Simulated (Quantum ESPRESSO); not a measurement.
# MnBe3 (P1) in Quantum ESPRESSO: reference runs

How does MnBe3 come out in PBE? The cell is run as given.

Everything below comes from runs of Quantum ESPRESSO 7.5. Logs are shortened: lines on timing, memory, paths and dates and some standing lists are left out, and cuts for length are marked.

### Step 1. The structure

The typed cell holds 4 atoms: a = 3.303 Å, b = 3.066 Å, c = 3.319 Å, α = 93.37°, β = 81.03°, γ = 77.51°.

The cell comes from a database or a generator and needn't be the stable form of this composition.

### Step 2. Single point, PBE, collinear spin, ferromagnetic start

pw.in reads:

```
&CONTROL
  calculation = 'scf'
  prefix = 'pwscf'
  outdir = './tmp'
  pseudo_dir = './pseudo'
  tprnfor = .true.
  tstress = .true.
  disk_io = 'nowf'
/
&SYSTEM
  ibrav = 0
  nat = 4
  ntyp = 2
  ecutwfc = 65
  ecutrho = 780
  nbnd = 24
  occupations = 'smearing'
  smearing = 'fd'
  degauss = 0.00367493
  nspin = 2
  starting_magnetization(1) = 0
  starting_magnetization(2) = 0.2667
/
&ELECTRONS
  conv_thr = 8d-10
  electron_maxstep = 120
  mixing_beta = 0.3
/
ATOMIC_SPECIES
Be     9.0122 be_pbe_v1.4.uspp.F.UPF
Mn    54.9380 mn_pbe_v1.5.uspp.F.UPF
CELL_PARAMETERS angstrom
   3.2736764200    0.3511804400    0.2656348700
   0.3511804400    3.0442637300   -0.1087827200
   0.2656348700   -0.1087827200    3.3067963900
ATOMIC_POSITIONS crystal
Be     0.0389565300    0.4757044900    0.5063689600
Be     0.4661173300    0.0431772300    0.5442773300
Be     0.5593778200    0.5205696900    0.9895012500
Mn     0.9355483200    0.9605485900    0.9598524600
K_POINTS automatic
8 9 8 0 0 0
```

Potentials or basis: SSSP 1.3 efficiency PBE.

The run is started by

```bash
OMP_NUM_THREADS=1 pw.x -in pw.in > pw.out
```

pw.out:

```text
This program is part of the open-source Quantum ESPRESSO suite
     for quantum simulation of materials; please cite
[... 6 lines left out ...]
     --------------------
     sticks:   dense  smooth     PW     G-vecs:    dense   smooth      PW
     Sum        2185     729    229                80063    15411    2689

     Using Slab Decomposition

     bravais-lattice index     =            0
     lattice parameter (alat)  =       6.2421  a.u.
     unit-cell volume          =     217.7934 (a.u.)^3
     number of atoms/cell      =            4
     number of atomic types    =            2
     number of electrons       =        27.00
     number of Kohn-Sham states=           24
     kinetic-energy cutoff     =      65.0000  Ry
     charge density cutoff     =     780.0000  Ry
     scf convergence threshold =      8.0E-10
     mixing beta               =       0.3000
     number of iterations used =            8  plain     mixing
     Exchange-correlation=  SLA  PW   PBX  PBC
                           (   1   4   3   4   0   0   0)

     celldm(1)=   6.242062  celldm(2)=   0.000000  celldm(3)=   0.000000
     celldm(4)=   0.000000  celldm(5)=   0.000000  celldm(6)=   0.000000

     crystal axes: (cart. coord. in units of alat)
               a(1) = (   0.991075   0.106317   0.080418 )
               a(2) = (   0.106317   0.921622  -0.032933 )
               a(3) = (   0.080418  -0.032933   1.001102 )

     reciprocal axes: (cart. coord. in units 2 pi/alat)
               b(1) = (  1.029106 -0.121813 -0.086675 )
               b(2) = ( -0.121813  1.100739  0.045996 )
               b(3) = ( -0.086675  0.045996  1.007375 )

     PseudoPot. # 1 for Be read from file:
     be_pbe_v1.4.uspp.F.UPF
     Pseudo is Ultrasoft, Zval =  4.0
     Generated by new atomic code, or converted to UPF format
     Using radial grid of  769 points,  6 beta functions with:
                l(1) =   0
                l(2) =   0
                l(3) =   0
                l(4) =   1
                l(5) =   1
                l(6) =   2
     Q(r) pseudized with 10 coefficients,  rinner =    1.000   1.000   1.000
                                                       1.000   1.000

     PseudoPot. # 2 for Mn read from file:
     mn_pbe_v1.5.uspp.F.UPF
     Pseudo is Ultrasoft + core correction, Zval = 15.0
     Generated by new atomic code, or converted to UPF format
     Using radial grid of  859 points,  6 beta functions with:
                l(1) =   0
                l(2) =   0
                l(3) =   1
                l(4) =   1
                l(5) =   2
                l(6) =   2
     Q(r) pseudized with  8 coefficients,  rinner =    0.950   0.950   0.950
                                                       0.950   0.950

     atomic species   valence    mass     pseudopotential
     Be                4.00     9.01220     Be( 1.00)
     Mn               15.00    54.93800     Mn( 1.00)

     Starting magnetic structure
     atomic species   magnetization
     Be              0.000
     Mn              0.267

     No symmetry found

   Cartesian axes

     site n.     atom                  positions (alat units)
         1        Be     tau(   1) = (   0.1299055   0.4258854   0.4943933  )
         2        Be     tau(   2) = (   0.5103176   0.0714245   0.5809395  )
         3        Be     tau(   3) = (   0.6893048   0.5066527   1.0184319  )
         4        Mn     tau(   4) = (   1.1065107   0.9531167   1.0045117  )

     number of k points=   290  Fermi-Dirac smearing, width (Ry)=  0.0037

     Number of k-points >= 100: set verbosity='high' to print them.

     Dense  grid:    80063 G-vectors     FFT dimensions: (  60,  54,  60)

     Smooth grid:    15411 G-vectors     FFT dimensions: (  36,  30,  36)

     Check: negative core charge=   -0.000013
     Generating pointlists ...
     new r_m :   0.2174 (alat units)  1.3572 (a.u.) for type    1
     new r_m :   0.2344 (alat units)  1.4629 (a.u.) for type    2

     Initial potential from superposition of free atoms

     starting charge      26.4994, renormalised to      27.0000
     Starting wfcs are   28 randomized atomic wfcs

     Self-consistent Calculation

     iteration #  1     ecut=    65.00 Ry     beta= 0.30
     Davidson diagonalization with overlap
     ethr =  1.00E-02,  avg # of iterations =  3.6

     total energy              =    -295.08985876 Ry
     estimated scf accuracy    <       2.09616332 Ry

     total magnetization       =     1.55 Bohr mag/cell
     absolute magnetization    =     1.97 Bohr mag/cell

     iteration #  2     ecut=    65.00 Ry     beta= 0.30
     Davidson diagonalization with overlap
     ethr =  7.76E-03,  avg # of iterations =  2.0

     total energy              =    -295.38399074 Ry
     estimated scf accuracy    <       3.33275642 Ry

     total magnetization       =     1.05 Bohr mag/cell
     absolute magnetization    =     1.64 Bohr mag/cell

     iteration #  3     ecut=    65.00 Ry     beta= 0.30
     Davidson diagonalization with overlap
     ethr =  7.76E-03,  avg # of iterations =  1.0

     total energy              =    -295.75400025 Ry
     estimated scf accuracy    <       0.06539452 Ry

     total magnetization       =     1.60 Bohr mag/cell
     absolute magnetization    =     2.16 Bohr mag/cell

     iteration #  4     ecut=    65.00 Ry     beta= 0.30
     Davidson diagonalization with overlap
     ethr =  2.42E-04,  avg # of iterations =  2.5

     total energy              =    -295.77090214 Ry
     estimated scf accuracy    <       0.02018841 Ry

     total magnetization       =     1.26 Bohr mag/cell
     absolute magnetization    =     1.84 Bohr mag/cell

     iteration #  5     ecut=    65.00 Ry     beta= 0.30
     Davidson diagonalization with overlap
     ethr =  7.48E-05,  avg # of iterations =  1.7

     total energy              =    -295.77642637 Ry
     estimated scf accuracy    <       0.01058321 Ry
[... 78 lines left out ...]
     total energy              =    -295.78098130 Ry
     estimated scf accuracy    <       0.00000014 Ry

     total magnetization       =     0.87 Bohr mag/cell
     absolute magnetization    =     1.06 Bohr mag/cell

     iteration # 14     ecut=    65.00 Ry     beta= 0.30
     Davidson diagonalization with overlap
     ethr =  5.17E-10,  avg # of iterations =  1.5

     total energy              =    -295.78098138 Ry
     estimated scf accuracy    <       0.00000001 Ry

     total magnetization       =     0.87 Bohr mag/cell
     absolute magnetization    =     1.06 Bohr mag/cell

     iteration # 15     ecut=    65.00 Ry     beta= 0.30
     Davidson diagonalization with overlap
     ethr =  4.53E-11,  avg # of iterations =  2.0

     total energy              =    -295.78098140 Ry
     estimated scf accuracy    <          6.0E-09 Ry

     total magnetization       =     0.87 Bohr mag/cell
     absolute magnetization    =     1.06 Bohr mag/cell

     iteration # 16     ecut=    65.00 Ry     beta= 0.30
     Davidson diagonalization with overlap
     ethr =  2.21E-11,  avg # of iterations =  2.0

     Magnetic moment per site  (integrated on atomic sphere of radius R)
     atom   1 (R=0.217)  charge=  2.5671  magn= -0.0100
     atom   2 (R=0.217)  charge=  2.5560  magn= -0.0085
     atom   3 (R=0.217)  charge=  2.5986  magn= -0.0091
     atom   4 (R=0.234)  charge= 11.9168  magn=  0.8046

     End of self-consistent calculation

     Number of k-points >= 100: set verbosity='high' to print the bands.

     the Fermi energy is    12.6994 ev

!    total energy              =    -295.78098142 Ry
     estimated scf accuracy    <          2.4E-10 Ry
     smearing contrib. (-TS)   =      -0.00088089 Ry
     internal energy E=F+TS    =    -295.78010053 Ry

     The total energy is F=E-TS. E is the sum of the following terms:
     one-electron contribution =    -163.14948039 Ry
     hartree contribution      =      80.01385571 Ry
     xc contribution           =     -42.17083545 Ry
     ewald contribution        =    -170.47364039 Ry

     total magnetization       =     0.87 Bohr mag/cell
     absolute magnetization    =     1.06 Bohr mag/cell

     convergence has been achieved in  16 iterations

     Forces acting on atoms (cartesian axes, Ry/au):

     atom    1 type  1   force =    -0.11142631    0.04475895   -0.09940553
     atom    2 type  1   force =     0.09522006   -0.10396478   -0.01810247
     atom    3 type  1   force =    -0.12762846    0.04034171    0.01387794
     atom    4 type  2   force =     0.14383472    0.01886412    0.10363006

     Total force =     0.307240     Total SCF correction =     0.000028

     Computing stress (Cartesian axis) and pressure

          total   stress  (Ry/bohr**3)                   (kbar)     P=      324.51
   0.00259093  -0.00210256  -0.00066503          381.14     -309.30      -97.83
  -0.00210256   0.00307853   0.00033992         -309.30      452.87       50.00
  -0.00066503   0.00033992   0.00094853          -97.83       50.00      139.53

=------------------------------------------------------------------------------=
   JOB DONE.
=------------------------------------------------------------------------------=
```

Run time: 6.9 min. Hardware: 1 thread of Intel Xeon Platinum 8488C (Sapphire Rapids), shared host; peak memory 0.73 GiB.

What came out:

| Item | Value |
| --- | --- |
| Free energy | -4024.3053 eV |
| Pressure | 32.5 GPa |
| Largest force | 4.584 eV/Å |
| Band gap on the k mesh | none (metal or under the smearing width) |
| Net moment | 0.87 μB per cell |
| Absolute moment | 1.06 μB per cell |
| Site moments | Be -0.01; Mn +0.80 μB |
| Valence electrons inside the program's atomic spheres | Be 2.57, 2.56, 2.60; Mn 11.92 |

Forces in eV/Å, atoms in the order of the input:
```
Be  -2.865  1.151 -2.556
Be   2.448 -2.673 -0.465
Be  -3.281  1.037  0.357
Mn   3.698  0.485  2.664
```

Caveat: so large a pressure means that the cell lies far from this level's equilibrium, or that cutoff or potentials fall short; the moment fell far below its start of 4 μB, so a state of higher moment may lie lower in energy; forces of over 1 eV/Å show positions far from the minimum, so gaps and moduli don't describe the material at rest.
